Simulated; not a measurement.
# GdSe: response to strain

Aim: deform GdSe (z strained by -2 % at fixed volume) and compute stress, forces and field gradients with LAPW, PAW and all-electron datasets made for the crystal.

Computed with an electronic-structure code (DFT PBE, scalar-relativistic, unless a step's input says otherwise).

## Step 1: The system as given

It takes space group Fm-3m (No. 225, cubic). The conventional cell has a = 5.771 Å, b = 5.771 Å, c = 5.771 Å, α = 90.00°, β = 90.00°, γ = 90.00°. Gd (site symmetry m-3m) is surrounded by 6 Se at 2.89 Å. Se (site symmetry m-3m) is surrounded by 6 Gd at 2.89 Å.

Coordinates:

```
Gd Se
1.0
     0.00000    2.88550    2.88550
     2.88550    0.00000    2.88550
     2.88550    2.88550    0.00000
Gd Se
1 1
Direct
  0.00000 0.00000 0.00000
  0.50000 0.50000 0.50000
```

Atoms are numbered in the order of the input: Gd1, Se2.

## Step 2: After the deformation

Space group Fm-3m before, I4/mmm after.

## Step 3: LAPW, all electrons

The input, input.yaml:

```yaml
crystal:
  lattice:
    - [0.0, 2.9147951674, 2.82779]
    - [2.9147951674, 0.0, 2.82779]
    - [2.9147951674, 2.9147951674, 0.0]
  atoms:
    - { symbol: Gd, position: [0.0, 0.0, 0.0], spin: 7.0 }
    - { symbol: Se, position: [0.5, 0.5, 0.5] }
magnetization:
  spin_polarized: true
kpoints:
  mp_grid: { grid: [11, 11, 11] }
scf:
  occupations: { method: fermi_dirac, width: 0.03 }
hamiltonian:
  xc: pbe
  pseudopotentials: { kind: all_electron, lapw: { basis_error: 0.00025 } }
output:
  forces: true
  stress: true
  eigenvalues: true
```

Output (excerpt; [...] marks lines left out):

```text
LAPW: plane waves up to 8.596 Å⁻¹, error target 2.5e-4 eV per atom; small_component_spin mean_spin; Se in spheres of 1.329 Å, 24 of its electrons in bands, Dirac shells []; Gd in spheres of 1.499 Å, 36 of its electrons in bands, Dirac shells []
[...]
Pseudopotentials: kind: all_electron
Pseudopotential: Gd, LAPW, valence charge 36, Koelling and Harmon's equation, gaussian nucleus
Pseudopotential: Se, LAPW, valence charge 24, Koelling and Harmon's equation, gaussian nucleus
Functional definition: PBE
[...]
Crystal: 2 atoms, lattice volume = 48.050 Å³
Basis set: ecut = 281.5404639554872 eV, 531 PW (Γ), exchange–correlation at level 2
Bands: 41, of which v1, the nominal top of the filled ones, is band 30 counted from 1 (29 counted from 0)
Symmetry: 16 space group operations
Space group: I4/mmm (ITA 139), of the structure as read, at distance tolerance 3.6e-5 Å
Magnetic group: BNS 139.531 (UNI 1191), of the structure as read, at distance tolerance 3.6e-5 Å
k-points: 126 of 1331
[...]
Starting moments: Σ|m| = 7 μB on 1 of 2 sites
[...]
SCF iter   1: F=—  HF=-372822.414352 eV  |F-HF|=—  |Δ(HF+E_count)|=         —  Δρ=9.65e-3 (↑7.70e-3 ↓9.65e-3)  dr2=2.95e-1  dr2_m=6.40e-4  M=7.038 μB ∫|m|=7.089 μB  β_m=0.30  ethr=4.91e-4  ⟨swp⟩=2.5  Hψ=63635  notcnv=0
[...]
spin=Collinear: Kerker preconditioning applied to the charge; magnetization (m = ρ↑ − ρ↓) channel mixes plain (no charge-response kernel on spin).
[...]
the basis was enlarged: its passes take 1.8 MiB over the memory plan, 2 of 2 planned eigensolver slots
[...]
SCF iter  13: F=-372822.633947 eV  HF=-372822.633947 eV  |F-HF|=4.45e-8  |Δ(HF+E_count)|=   1.94e-8  Δρ=2.23e-6 (↑1.31e-6 ↓2.23e-6)  dr2=2.96e-9  dr2_m=9.79e-10  M=6.741 μB ∫|m|=6.857 μB  ethr=1.54e-11  ⟨swp⟩=3.0  Hψ=30644  notcnv=0
[...]
SCF converged after 13 iterations
Magnetization: 6.7409 μB (33.3704 up, 26.6296 down)
Absolute magnetization: 6.8566 μB (∫|ρ↑−ρ↓|)
Spin contamination: 0.1046 ħ² per cell (⟨S²⟩ above its minimum at these occupations)
Per-site moments (μB) at R_I (Å): [(6.781650321158821, 1.498897368989506), (-0.03473714051244059, 1.328892588873139)]
Free energy (F): -372822.633947 eV
[...]
E sigma→0 (E₀):  -372822.631014 eV
Entropy (-TS):   -0.005867 eV (-2.933 meV/atom)
Fermi energy:    15.990245 eV
[...]
--- Forces (eV/Å), atoms counted from 1 ---
  atom   1  Gd    -0.00000000     0.00000000     0.00000000
  atom   2  Se     0.00000000    -0.00000000     0.00000000
[...]
--- Stress (GPa, compression-positive) ---
        1.366330       0.000000       0.000000
        0.000000       1.366330       0.000000
        0.000000       0.000000       7.789816
  P = ⅓ Tr σ = 3.5075 GPa (35.075 kbar)
--- Band table (eV; the first three rows and the last of 252) ---
[...]
```

Wall time 2.8 min (1 thread, shared host).

In short: pressure 3.51 GPa; no gap; spin moments Gd1 6.78, Se2 -0.03 μB.

## Step 4: PAW on the default files

Edit input.yaml of step 3 so:

```diff
@@ -16,3 +16,3 @@
   xc: pbe
-  pseudopotentials: { kind: all_electron, lapw: { basis_error: 0.00025 } }
+  pseudopotentials: { kind: paw }
 output:
@@ -21 +21,2 @@
   eigenvalues: true
+  efg: { contact_densities: true }
```

Output:

```text
Gd: output.efg is read without spin–orbit coupling, which moves field gradients at and beside such atoms by some per cent and up to a factor of two; PAW files take it under magnetization.noncollinear and magnetization.spin_orbit
Engine: dft
Pseudopotentials: kind: paw
Pseudopotential: Gd, paw, valence charge 18, recommended cutoff 420 eV (normal)
Pseudopotential: Se, paw, valence charge 16, recommended cutoff 420 eV (normal)
Functional definition: PBE
  parameter kappa = 0.804
  parameter beta = 0.06672455060314922
  exchange = pbe_x(kappa = kappa, mu = beta*pi^2/3)
  correlation = pbe_c(beta = beta)
Crystal: 2 atoms, lattice volume = 48.050 Å³
Basis set: ecut = 420 eV, 925 PW (Γ), exchange–correlation on 60×60×60 points (8 copies of the dense FFT grid, shifted against one another)
Bands: 25, of which v1, the nominal top of the filled ones, is band 17 counted from 1 (16 counted from 0)
Symmetry: 16 space group operations
Space group: I4/mmm (ITA 139), of the structure as read, at distance tolerance 3.6e-5 Å
Magnetic group: BNS 139.531 (UNI 1191), of the structure as read, at distance tolerance 3.6e-5 Å
k-points: 126 of 1331
Non-local potential: Gd, projectors of the file, l = 0: 3, l = 1: 2, l = 2: 2, l = 3: 3
Non-local potential: Se, projectors of the file, l = 0: 2, l = 1: 2, l = 2: 3, l = 3: 1
PAW form: soft (Blöchl's): semilocal exchange-correlation on the pseudo side does not see the compensation charge
PAW one-centre angular grid: Gd, 590 points (default); XC on 64 Gauss nodes
PAW one-centre angular grid: Se, 590 points (default); XC on 64 Gauss nodes
Initial density: superposition of atomic densities (chi_scale 0.1, normalization cell, long waves kept (reshape's long-wave potential 0.00 eV rms))
Starting moments: Σ|m| = 7 μB on 1 of 2 sites
Initial wavefunctions: pseudopotential atomic-orbital guess
Functional: x = pbe(κ = 0.804, μ = 0.2195149727645171), c = pbe(β = 0.06672455060314922)
SCF iter   1: F=—  HF=-14806.662966 eV  |F-HF|=—  |Δ(HF+E_count)|=         —  Δρ=4.54e-2 (↑4.54e-2 ↓3.75e-2)  dr2=5.68e0  dr2_m=2.98e-2  M=6.645 μB ∫|m|=6.765 μB  β_m=0.30  ethr=3.10e-3  ⟨swp⟩=5.6  Hψ=24455  notcnv=0
Mixer restart at iter 1: flushing history
preconditioner: auto → Kerker (q_TF=auto, 2.575 Å⁻¹)  [metal: Δε(μ)=0.006 eV  Ē_g=11.708 eV  σ=0.030 eV  W_gap=0.05  n_scr=14 (ndim 8)  ℏωp=25.1 eV  f_vac=0.000  D(μ)=4.52/eV (n_scr^D=58)]
spin=Collinear: Kerker preconditioning applied to the charge; magnetization (m = ρ↑ − ρ↓) channel mixes plain (no charge-response kernel on spin).
SCF iter   2: F=—  HF=-14805.722694 eV  |F-HF|=—  |Δ(HF+E_count)|=   9.40e-1  Δρ=2.73e-2 (↑2.73e-2 ↓2.42e-2)  dr2=2.25e0  dr2_m=1.39e-2  M=6.639 μB ∫|m|=6.753 μB  β_m=0.45  ethr=3.10e-3  ⟨swp⟩=3.4  Hψ=13409  notcnv=0  defer=133
SCF iter   3: F=—  HF=-14805.049769 eV  |F-HF|=—  |Δ(HF+E_count)|=   6.73e-1  Δρ=1.15e-2 (↑1.15e-2 ↓1.10e-2)  dr2=3.66e-1  dr2_m=4.28e-3  M=6.623 μB ∫|m|=6.733 μB  β_m=0.52  ethr=3.10e-3  ⟨swp⟩=3.0  Hψ=10867  notcnv=0  defer=134
SCF iter   4: F=—  HF=-14804.900799 eV  |F-HF|=—  |Δ(HF+E_count)|=   1.49e-1  Δρ=6.07e-3 (↑3.61e-3 ↓6.07e-3)  dr2=1.80e-2  dr2_m=2.65e-3  M=6.627 μB ∫|m|=6.748 μB  β_m=0.76  ethr=1.08e-3  ⟨swp⟩=3.9  Hψ=15051  notcnv=0  defer=133
SCF iter   5: F=—  HF=-14804.949861 eV  |F-HF|=—  |Δ(HF+E_count)|=   4.91e-2  Δρ=5.44e-3 (↑1.36e-3 ↓5.44e-3)  dr2=7.96e-3  dr2_m=4.10e-3  M=6.655 μB ∫|m|=6.786 μB  β_m=0.88  ethr=5.29e-5  ⟨swp⟩=2.7  Hψ=12951  notcnv=0  defer=133
SCF iter   6: F=—  HF=-14804.981014 eV  |F-HF|=—  |Δ(HF+E_count)|=   3.12e-2  Δρ=2.52e-3 (↑1.03e-3 ↓2.52e-3)  dr2=2.50e-3  dr2_m=1.08e-3  M=6.711 μB ∫|m|=6.839 μB  β_m=0.94  ethr=2.34e-5  ⟨swp⟩=2.8  Hψ=13582  notcnv=0  defer=133
SCF iter   7: F=—  HF=-14804.983232 eV  |F-HF|=—  |Δ(HF+E_count)|=   2.22e-3  Δρ=3.26e-4 (↑3.17e-4 ↓3.26e-4)  dr2=1.43e-4  dr2_m=2.29e-5  M=6.734 μB ∫|m|=6.855 μB  β_m=0.97  ethr=7.34e-6  ⟨swp⟩=2.1  Hψ=13586  notcnv=0  defer=126
SCF iter   8: F=—  HF=-14804.983331 eV  |F-HF|=—  |Δ(HF+E_count)|=   9.91e-5  Δρ=1.71e-4 (↑8.83e-5 ↓1.71e-4)  dr2=2.75e-5  dr2_m=3.08e-6  M=6.740 μB ∫|m|=6.858 μB  β_m=0.98  ethr=4.21e-7  ⟨swp⟩=2.0  Hψ=9254  notcnv=0  defer=126
SCF iter   9: F=—  HF=-14804.983365 eV  |F-HF|=—  |Δ(HF+E_count)|=   3.39e-5  Δρ=2.72e-5 (↑2.72e-5 ↓2.15e-5)  dr2=9.28e-7  dr2_m=9.53e-8  M=6.745 μB ∫|m|=6.862 μB  β_m=0.99  ethr=8.09e-8  ⟨swp⟩=2.0  Hψ=10203  notcnv=0  defer=126
SCF iter  10: F=—  HF=-14804.983366 eV  |F-HF|=—  |Δ(HF+E_count)|=   7.96e-7  Δρ=1.47e-5 (↑1.47e-5 ↓1.05e-5)  dr2=8.15e-8  dr2_m=5.20e-8  M=6.746 μB ∫|m|=6.862 μB  β_m=0.88  ethr=2.73e-9  ⟨swp⟩=2.0  Hψ=9467  notcnv=0  defer=126
SCF iter  11: F=—  HF=-14804.983366 eV  |F-HF|=—  |Δ(HF+E_count)|=   6.75e-8  Δρ=5.92e-6 (↑3.66e-6 ↓5.92e-6)  dr2=4.15e-8  dr2_m=1.32e-9  M=6.746 μB ∫|m|=6.862 μB  β_m=0.92  ethr=2.40e-10  ⟨swp⟩=2.0  Hψ=10660  notcnv=0  defer=126
SCF iter  12: F=-14804.983366 eV  HF=-14804.983366 eV  |F-HF|=2.69e-8  |Δ(HF+E_count)|=   5.65e-8  Δρ=7.57e-6 (↑1.13e-6 ↓7.57e-6)  dr2=2.59e-8  dr2_m=6.57e-9  M=6.746 μB ∫|m|=6.862 μB  ethr=1.22e-10  ⟨swp⟩=6.3  Hψ=27700  notcnv=0
SCF 1 converged in 12 iterations: F = -14804.983366 eV  dr2 = 2.59e-8
SCF converged after 12 iterations
Magnetization: 6.7458 μB (20.3729 up, 13.6271 down)
Absolute magnetization: 6.8600 μB (∫|ρ↑−ρ↓|, with the PAW one-centre terms)
Spin contamination: 0.1033 ħ² per cell (⟨S²⟩ above its minimum at these occupations)
Per-site moments (μB) at R_I (Å): [(6.742600551698183, 1.166463375), (-0.03371228757797059, 1.166463375)]
Free energy (F): -14804.983366 eV
Harris-Foulkes:  -14804.983366 eV  (|F-HF|=2.69e-8)
Internal energy: -14804.977464 eV  (E = F + TS)
E sigma→0 (E₀):  -14804.980415 eV
Entropy (-TS):   -0.005902 eV (-2.951 meV/atom)
Fermi energy:    14.319373 eV
--- Per-component energies (eV) ---
  E_band       = -308.895116
  E_kinetic    = 522.487723
  E_local      = -4161.270091  (includes V_loc(G=0)·N_el)
  E_nonlocal   = -299.864605
  E_hartree    = 1935.582840
  E_xc         = -338.418308
  E_vxc        = -352.605546  (∫ρ·V_xc dr)
  E_paw        = -8364.059543  (= ΣΔE_a)
  E_vpaw       = 111.184438  (= ΣTr[D̂ρ^β])
  E_aug_tail   = -0.000593  (compensation charges beyond the density's cutoff)
  E_ewald      = -4099.434887
  E_smearing   = -0.005902  (= −TS)
  E_closure    = 0.000000  (closes the sum)
  Σ components = -14804.983366   (vs F -14804.983366, Δ=0.00e0)
--- Forces (eV/Å), atoms counted from 1 ---
  atom   1  Gd    -0.00000000     0.00000000    -0.00000000
  atom   2  Se     0.00000000    -0.00000000     0.00000000
  max |Σ_I F_I| component: 1.10e-29 eV/Å
--- Stress (GPa, compression-positive) ---
        1.351785       0.000000       0.000000
        0.000000       1.351785      -0.000000
        0.000000       0.000000       7.764707
  P = ⅓ Tr σ = 3.4894 GPa (34.894 kbar)
--- PAW observables at the nuclei: V_zz in 10²¹ V/m², potentials from the cell's mean, atoms counted from 1 ---
  atom   1  Gd V_zz =    -6.158417   η = 0.0000   by run symmetry: allowed
            electrostatic potential = -11778.399454 V   contact ρ = 3982598.278690 e/Å³   contact ρ_s (e/Å³): all electrons +6.420161, valence +75.398667
  atom   2  Se V_zz =    -3.012615   η = 0.0000   by run symmetry: allowed
            electrostatic potential = -4715.625122 V   contact ρ = 262868.882254 e/Å³   contact ρ_s (e/Å³): all electrons -0.650261, valence -0.588326
--- Band table (eV; the first three rows and the last of 252) ---
  k-point 0 ↑: bands = ["-34.4705", "-34.4630", "-34.4600", "-34.4530", "-34.4530", "-31.0916", "-8.5586", "-8.5523", "-8.5523", "-0.5936", "9.4452", "9.4452", "9.4530", "9.7525", "9.7928", "9.7928", "9.7963", "11.9312", "11.9312", "12.0535", "14.1566", "14.1566", "14.4226", "14.8731", "14.9916"]
  k-point 1 ↑: bands = ["-34.4705", "-34.4630", "-34.4600", "-34.4530", "-34.4530", "-31.0904", "-8.5855", "-8.5569", "-8.5547", "-0.5104", "9.4013", "9.4470", "9.4520", "9.7553", "9.7870", "9.7883", "9.7947", "11.4189", "11.6208", "11.7018", "14.3226", "14.3405", "14.5496", "15.3866", "15.4229"]
  k-point 2 ↑: bands = ["-34.4705", "-34.4630", "-34.4599", "-34.4529", "-34.4529", "-31.0873", "-8.6652", "-8.5610", "-8.5599", "-0.2831", "9.2048", "9.4534", "9.4569", "9.7628", "9.7725", "9.7726", "9.7949", "10.5532", "11.0288", "11.0812", "14.5637", "14.7854", "14.9066", "16.4599", "16.5185"]
  k-point 125 ↓: bands = ["-34.4758", "-34.4691", "-34.4662", "-34.4588", "-34.4588", "-28.0872", "-6.7458", "-6.5616", "-6.5365", "-0.0138", "9.7630", "10.4160", "10.6156", "12.8415", "14.7002", "14.7429", "14.7923", "14.7933", "14.8163", "15.0123", "15.0577", "17.3977", "17.7774", "18.7491", "18.7828"]
```

It took 29 s on 1 thread, shared host.

Read from it: pressure 3.49 GPa; no gap; spin moments Gd1 6.74, Se2 -0.03 μB.

(Part 1 of 2 ends here.)
